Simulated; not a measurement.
# interstitial Li in CaF2: molecular dynamics, part 2 of 3

The plan is to see whether the interstitial stays in its void or moves on. The start is relaxed first. Runs: 300 steps of 1 fs under a Langevin thermostat at 1200 K; 200 steps of 6 fs under a Nosé-Hoover thermostat at 1680 K. The host cell (Fm-3m) has 12 atoms, cell charge +1; the extra atom is the last.

DFT PBE, plane waves, PAW, scalar-relativistic, no spin polarisation. Earlier steps stand in the parts before.

## 5. The log goes on: dynamics from the start

Output, continued (excerpt; [...] marks lines left out):

```text
md step    14: t =    14.00 fs  T =   591.8 K  F+E_penalty+E_count = -13971.04517987 eV  E_kin = 0.994383 eV  (5 SCF iters)
[...]
md step    30: t =    30.00 fs  T =   814.4 K  F+E_penalty+E_count = -13970.94377478 eV  E_kin = 1.368446 eV  (8 SCF iters)
[...]
md step    46: t =    46.00 fs  T =   805.5 K  F+E_penalty+E_count = -13970.64140479 eV  E_kin = 1.353592 eV  (5 SCF iters)
[...]
  atom   3  F     -0.44349093     0.06941666     1.12959761
  atom   4  Ca     1.38572481    -0.83606709    -1.78088572
  atom   5  F      0.40541383     1.72260580    -1.13430176
  atom   6  F     -0.92218214     1.13405112    -0.29017683
  atom   7  Ca     0.15617303    -1.35602355     0.09566609
  atom   8  F      0.04839508    -0.51223562     1.01272310
[...]
--- MD trajectory: 300 steps, t = 0.0 → 300.0 fs ---
  final state: T = 1426.0 K   F+E_penalty+E_count = -13970.46215048 eV   E_kin = 2.396156 eV
```

It took 12 min on 1 thread of Arm Neoverse V2, shared host; peak memory 0.43 GiB.

## 6. What the atoms did

The trajectory, every 12 steps (energies from step 0); msd is the mean square displacement from the start, the centre of mass held:

```csv
time (fs),T (K),potential energy change (meV/atom),msd Li (Å²),msd F (Å²),msd Ca (Å²)
0.0,1108,0.0,0.000,0.000,0.000
12.0,702,62.3,0.046,0.020,0.006
24.0,588,100.0,0.061,0.042,0.017
36.0,911,76.7,0.180,0.045,0.030
48.0,763,119.2,0.378,0.055,0.056
60.0,960,133.0,0.520,0.068,0.071
72.0,1015,121.7,0.559,0.078,0.072
84.0,1073,127.5,0.371,0.094,0.069
96.0,1031,130.8,0.191,0.121,0.058
108.0,1037,143.8,0.314,0.134,0.054
120.0,1528,124.3,0.239,0.140,0.045
132.0,1052,165.0,0.051,0.161,0.036
144.0,1196,133.4,0.011,0.160,0.030
156.0,1069,113.8,0.008,0.153,0.025
168.0,1076,140.8,0.011,0.145,0.026
180.0,1170,126.2,0.020,0.123,0.023
192.0,1409,132.4,0.026,0.099,0.018
204.0,1527,107.1,0.048,0.085,0.018
216.0,1461,110.6,0.230,0.090,0.024
228.0,1337,190.4,0.552,0.108,0.034
240.0,1281,216.2,0.457,0.122,0.048
252.0,2279,163.2,0.192,0.110,0.051
264.0,1701,191.4,0.153,0.119,0.046
276.0,1550,173.8,0.140,0.121,0.036
288.0,1422,148.3,0.106,0.116,0.030
300.0,1426,122.0,0.028,0.104,0.029
```

time (fs), T (K) and a bar:
```
      0.0       1108 ###########
     13.0        626 
     26.0        605 
     39.0       1030 #########
     52.0        756 ###
     65.0        961 ########
     78.0       1259 ##############
     91.0        951 ########
    104.0       1020 #########
    117.0       1565 #####################
    130.0       1071 ##########
    143.0       1161 ############
    157.0       1079 ##########
    170.0       1069 ##########
    183.0       1183 #############
    196.0       1555 #####################
    209.0       1609 ######################
    222.0       1394 #################
    235.0        976 ########
    248.0       1971 ##############################
    261.0       1979 ##############################
    274.0       1653 #######################
    287.0       1485 ###################
    300.0       1426 ##################
```

Pair distribution over the second half of the run:

```csv
r (Å),g F–F,g Ca–F
0.68,0.00,0.00
0.84,0.00,0.00
1.00,0.00,0.00
1.16,0.00,0.00
1.32,0.00,0.00
1.48,0.00,0.00
1.64,0.00,0.00
1.80,0.00,0.03
1.96,0.00,1.40
2.12,0.05,3.93
2.28,0.34,4.58
2.44,1.71,2.34
2.60,2.56,1.28
```

First peaks of g(r) (not always the tallest), and, where a minimum follows, the mean number of second-named atoms round a first-named one up to the next minimum:

```csv
pair,peak (Å),height,minimum (Å),neighbours
Ca–F,2.20,4.7,-,-
```

Maxima of the velocity power spectrum (cm⁻¹, relative height; resolution about 220 cm⁻¹): 170 (68), 440 (100).

## 7. Snapshots as a file

Extended XYZ, with forces in eV/Å:

```xyz
13
Lattice="5.299 0.000 0.000 0.000 5.299 0.000 0.000 0.000 5.299" Properties=species:S:1:pos:R:3:forces:R:3 pbc="T T T" time_fs=38.0 T=1000 dE=1.0157
Ca    0.155   -0.229    0.062   -1.145    1.110   -0.132
F     1.238    1.225    1.293    0.459   -0.108    0.615
F     4.064    4.235    3.860   -0.661   -0.475    0.093
Ca    2.576    2.523    0.126    0.970    0.082   -0.743
F     3.926    4.082    1.364   -0.552   -0.596    0.055
F     1.343    1.304    4.014   -0.334   -0.291   -0.125
Ca    2.563    0.121    2.649    1.081    0.797    0.163
F     3.898    1.620    4.002   -0.362   -0.523   -0.238
F     1.324    3.704    1.449    0.718    1.132    0.055
Ca    0.028    2.665    2.797   -0.947   -0.845   -0.455
F     1.393    3.833    3.966    1.182    0.540    0.195
F     4.044    1.466    1.426   -0.922   -0.253    0.042
Li    2.726    3.071    2.658    0.513   -0.569    0.476
13
Lattice="5.299 0.000 0.000 0.000 5.299 0.000 0.000 0.000 5.299" Properties=species:S:1:pos:R:3:forces:R:3 pbc="T T T" time_fs=75.0 T=1165 dE=1.5761
Ca    0.053   -0.378    0.091    0.213    0.542   -0.088
F     1.127    1.224    1.368    0.324   -0.069   -0.229
F     3.782    4.126    3.960    1.862    0.045    0.237
Ca    2.494    2.411    0.009   -0.659    1.024    1.609
F     3.980    3.812    1.348    0.320    0.298    0.373
F     1.022    1.127    4.080    0.311   -0.223   -0.153
Ca    2.648    0.271    2.600   -1.284   -2.466   -0.208
F     3.623    1.525    3.856    1.556    0.614   -0.131
F     1.573    3.860    1.609   -0.798   -0.432   -0.985
Ca   -0.002    2.478    2.732    1.572    0.816   -0.163
F     1.563    3.732    3.948   -1.850    0.259    0.213
F     3.921    1.389    1.296    0.269   -0.645   -0.152
Li    3.134    3.066    2.760   -1.837    0.237   -0.323
13
Lattice="5.299 0.000 0.000 0.000 5.299 0.000 0.000 0.000 5.299" Properties=species:S:1:pos:R:3:forces:R:3 pbc="T T T" time_fs=112.0 T=1177 dE=1.6965
Ca   -0.141   -0.442   -0.004    0.696    1.062    0.751
F     1.407    1.391    1.615    0.685   -0.365   -0.549
F     3.845    3.865    3.912   -0.811    1.381    0.209
Ca    2.400    2.500   -0.056    0.802   -0.881    0.810
F     3.972    3.563    1.417   -0.869    0.844   -0.646
F     1.083    1.097    4.115   -0.109   -0.248    0.072
Ca    2.753    0.027    2.679   -0.382    1.063   -0.592
F     3.579    1.704    3.678    0.020   -1.514   -0.816
F     1.552    3.877    1.383   -1.300    1.071    0.042
Ca   -0.020    2.544    2.657   -0.679   -1.349    0.065
F     1.084    3.773    3.979    1.921   -0.110   -0.780
F     4.069    1.042    0.926   -0.983    0.534    1.088
Li    2.428    3.051    2.614    1.010   -1.490    0.346
13
Lattice="5.299 0.000 0.000 0.000 5.299 0.000 0.000 0.000 5.299" Properties=species:S:1:pos:R:3:forces:R:3 pbc="T T T" time_fs=150.0 T=1259 dE=1.3452
Ca   -0.128   -0.325   -0.153    0.354    0.983   -0.211
F     1.556    1.571    1.598   -0.660   -1.476    0.120
F     3.594    3.982    4.169    1.461    0.067   -0.604
Ca    2.442    2.575    0.026   -0.096   -0.818   -1.450
F     3.555    3.543    1.511    1.442   -0.155    0.581
F     1.135    1.104    4.016    0.175   -0.079    0.261
Ca    2.745   -0.087    2.530   -1.982   -0.758    0.413
F     3.767    1.465    3.569   -0.611   -0.539    1.615
F     1.111    3.967    1.213   -0.239    0.364   -0.024
Ca   -0.069    2.455    2.560    0.210    0.897   -0.510
F     1.391    3.662    3.655   -1.079    0.129    0.305
F     3.823    0.961    1.016    1.257    0.387   -0.494
Li    2.562    2.436    2.758   -0.233    0.998   -0.001
13
Lattice="5.299 0.000 0.000 0.000 5.299 0.000 0.000 0.000 5.299" Properties=species:S:1:pos:R:3:forces:R:3 pbc="T T T" time_fs=188.0 T=1368 dE=1.7249
Ca   -0.113    0.023   -0.339    0.236   -0.822    0.754
F     1.543    1.331    1.296   -1.604    1.604   -0.196
F     3.853    3.854    4.169    0.052    0.250   -1.173
Ca    2.465    2.543   -0.200    0.155    1.204    1.841
F     3.717    3.593    1.590   -1.764    1.334   -1.070
F     1.133    1.391    3.924    0.305   -0.748   -1.285
Ca    2.479   -0.067    2.347    1.222   -0.689    1.807
F     3.775    1.325    4.022   -0.308   -0.158   -2.822
F     1.058    4.096    1.042    0.380   -0.841    0.253
Ca   -0.072    2.540    2.350    1.343   -0.667    1.227
F     1.277    3.789    3.648    0.350    0.621   -0.507
F     4.010    1.204    1.107   -0.047   -0.625    0.928
Li    2.654    2.689    2.647   -0.320   -0.463    0.241
13
Lattice="5.299 0.000 0.000 0.000 5.299 0.000 0.000 0.000 5.299" Properties=species:S:1:pos:R:3:forces:R:3 pbc="T T T" time_fs=225.0 T=1400 dE=2.0031
Ca   -0.033    0.139   -0.315   -0.995   -0.620   -0.152
F     1.159    1.440    0.876    0.949   -0.513    0.822
F     3.925    3.810    3.657   -0.552    0.182    0.850
Ca    2.608    2.620   -0.198   -0.341   -0.115   -2.540
F     3.282    3.888    1.220    2.681   -1.040   -0.482
F     1.490    1.587    3.432   -0.450   -0.033    0.414
Ca    2.404   -0.198    2.495    0.803    1.720   -0.792
F     3.873    1.151    3.543    0.410    0.568    1.009
F     0.932    3.900    0.964   -0.222    0.791   -0.107
Ca   -0.035    2.697    2.402   -0.353    0.033   -0.055
F     1.209    4.174    3.705   -1.183   -1.617    1.476
F     3.929    1.305    1.212   -0.255   -0.341   -1.488
Li    2.799    2.097    2.187   -0.493    0.984    1.045
13
Lattice="5.299 0.000 0.000 0.000 5.299 0.000 0.000 0.000 5.299" Properties=species:S:1:pos:R:3:forces:R:3 pbc="T T T" time_fs=262.0 T=1972 dE=2.3663
Ca   -0.196    0.129   -0.283    1.429    0.610   -0.079
F     1.196    1.496    0.773   -0.686    0.089    0.954
F     3.586    3.834    3.443    1.768   -0.253   -1.236
Ca    2.668    2.714   -0.479   -1.563   -0.089    2.510
F     4.006    4.108    0.795   -2.237   -1.750    1.514
F     1.536    1.547    3.494    0.651   -0.415   -1.318
Ca    2.426   -0.162    2.425   -0.848    1.866   -2.015
F     4.409    1.242    3.432   -2.247    0.662   -1.161
F     1.066    4.070    0.883    2.425    0.172    0.844
Ca    0.032    2.819    2.213   -0.403   -0.886   -0.351
F     0.969    3.995    3.752    0.630    0.445   -0.678
F     3.506    1.311    0.838    1.203    0.192    1.519
Li    2.814    2.421    2.287   -0.120   -0.642   -0.504
13
Lattice="5.299 0.000 0.000 0.000 5.299 0.000 0.000 0.000 5.299" Properties=species:S:1:pos:R:3:forces:R:3 pbc="T T T" time_fs=300.0 T=1426 dE=1.5858
Ca   -0.150    0.257   -0.473   -0.255   -1.035   -0.837
F     1.134    1.490    0.765    1.159   -0.600   -0.069
F     3.588    3.824    2.983   -0.444    0.069    1.130
Ca    2.389    2.903   -0.534    1.386   -0.836   -1.781
F     4.057    3.763    0.598    0.405    1.723   -1.134
F     1.497    1.353    3.494   -0.922    1.134   -0.290
Ca    2.558    0.171    2.119    0.156   -1.356    0.096
F     3.997    1.436    3.253    0.048   -0.512    1.013
F     1.609    4.050    0.894   -1.855    0.333    0.942
Ca   -0.073    2.659    1.949   -0.269    1.371    1.709
F     0.883    4.165    3.432    0.569   -0.612    0.045
F     3.725    1.421    0.811   -0.352   -0.178   -0.624
Li    2.556    2.590    2.174    0.374    0.500   -0.198
```

Reading of run 1. Against a set 1200 K the second half averages 1445 K with a spread of 305 K (in equilibrium 13 atoms would scatter by about 272 K, over a far longer run). The farthest move is 0.78 Å against a mean nearest distance of 2.3 Å: a large displacement, and the run is too short to tell whether atoms leave their places. The interstitial Li13 strays up to 0.80 Å from where this run began and ends 0.15 Å from it (the host's drift taken out), so it has kept its site.

## 8. Run 2

200 steps of 6 fs under a Nosé-Hoover thermostat at 1680 K, starting from the last frame of an earlier run, with new velocities.

The input, input.yaml:

```yaml
accuracy: low
crystal:
  lattice:
    - [5.2991, 0.0, 0.0]
    - [0.0, 5.2991, 0.0]
    - [0.0, 0.0, 5.2991]
  atoms:
    - { symbol: Ca, position: [-0.02829262, 0.04850865, -0.08921368] }
    - { symbol: F, position: [0.21396519, 0.28116067, 0.14438788] }
    - { symbol: F, position: [0.67717268, 0.72170955, 0.56290121] }
    - { symbol: Ca, position: [0.45080069, 0.54774588, -0.10080367] }
    - { symbol: F, position: [0.76566941, 0.71015925, 0.11282951] }
    - { symbol: F, position: [0.28251513, 0.25532318, 0.65937332] }
    - { symbol: Ca, position: [0.48270646, 0.03229349, 0.39983786] }
    - { symbol: F, position: [0.75427472, 0.27101197, 0.61380552] }
    - { symbol: F, position: [0.30355195, 0.76433154, 0.16871658] }
    - { symbol: Ca, position: [-0.01371272, 0.50174891, 0.36779872] }
    - { symbol: F, position: [0.16669759, 0.7859659, 0.64759492] }
    - { symbol: F, position: [0.70294275, 0.26815918, 0.15298136] }
    - { symbol: Li, position: [0.48228748, 0.48872727, 0.41016711] }
total_charge: 1
basis:
  ecutwfc: 420.0
kpoints:
  mp_grid: { grid: [2, 2, 2] }
hamiltonian:
  xc: pbe
scf:
  occupations: { method: fermi_dirac, width: 0.05 }
  lower_state_search: "off"
  max_iter: 58
md:
  timestep: 6
  n_steps: 200
  ensemble: nvt_nose_hoover
  temperature: 1680.0
  initial_velocities: maxwell_boltzmann
  seed: 823781
  nose_hoover: { tau: 50.0, chain_length: 3 }
```

Started as:

```bash
> dft run input.yaml --threads 1 --pin off --max-ram 3072MiB --backend cpu --events-out ev --progress --plain --runs-dir out
```

Output (excerpt; [...] marks lines left out):

```text
Warning: md: disabling space-group detection — thermal motion breaks the input geometry's symmetry, so no spatial operation reduces the k-mesh or symmetrises the density; time reversal is kept, so that k and −k are solved as one point where they differ and the mesh holds both, and exact [...]
Warning: RAYON_NUM_THREADS=1 ignored (pool sized by the plan → 1); use --threads N
[...]
Pseudopotentials: kind: paw
Pseudopotential: Ca, paw, valence charge 10, recommended cutoff 420 eV (normal), Ca.paw
Pseudopotential: F, paw, valence charge 7, recommended cutoff 420 eV (normal), F.paw
[...]
md step     8: t =    48.00 fs  T =  1494.0 K  F+E_penalty+E_count = -13969.77372317 eV  E_kin = 2.317426 eV  conserved = -13967.80430027 eV  (8 SCF iters)
[...]
md step    12: t =    72.00 fs  T =  1704.5 K  F+E_penalty+E_count = -13969.45329479 eV  E_kin = 2.643870 eV  conserved = -13967.77805471 eV  (8 SCF iters)
[...]
md step    16: t =    96.00 fs  T =  1678.4 K  F+E_penalty+E_count = -13968.60795398 eV  E_kin = 2.603415 eV  conserved = -13967.75748136 eV  (9 SCF iters)
md step    17: t =   102.00 fs  T =  1949.6 K  F+E_penalty+E_count = -13968.87388754 eV  E_kin = 3.024119 eV  conserved = -13967.75953192 eV  (10 SCF iters)
```

## 9. The output, continued: dynamics from the last frame of the run before

Output, continued (excerpt; [...] marks lines left out):

```text
md step    18: t =   108.00 fs  T =  2055.8 K  F+E_penalty+E_count = -13968.90153905 eV  E_kin = 3.188850 eV  conserved = -13967.75620012 eV  (9 SCF iters)
[...]
md step    32: t =   192.00 fs  T =  1612.9 K  F+E_penalty+E_count = -13968.94979483 eV  E_kin = 2.501815 eV  conserved = -13967.77224102 eV  (8 SCF iters)
[...]
  atom   4  Ca    -0.26282810    -1.43452726    -1.85273145
  atom   5  F      0.67327934     1.88365960     1.27555942
  atom   6  F      0.62186740    -1.52991678     0.99683103
  atom   7  Ca     0.41422103     0.68653305     0.17109096
  atom   8  F     -2.00250616     0.35526227    -0.28156261
[...]
--- MD trajectory: 200 steps, t = 0.0 → 1200.0 fs ---
  final state: T = 1268.6 K   F+E_penalty+E_count = -13970.03414930 eV   E_kin = 1.967696 eV
  conserved energy: peak-to-peak 1.972e-1 eV (1.517e-2 eV/atom) over 1200.0 fs
```

Wall time 12 min (1 thread of Arm Neoverse V2, shared host); peak memory 0.43 GiB.

(Part 2 of 3 ends here.)
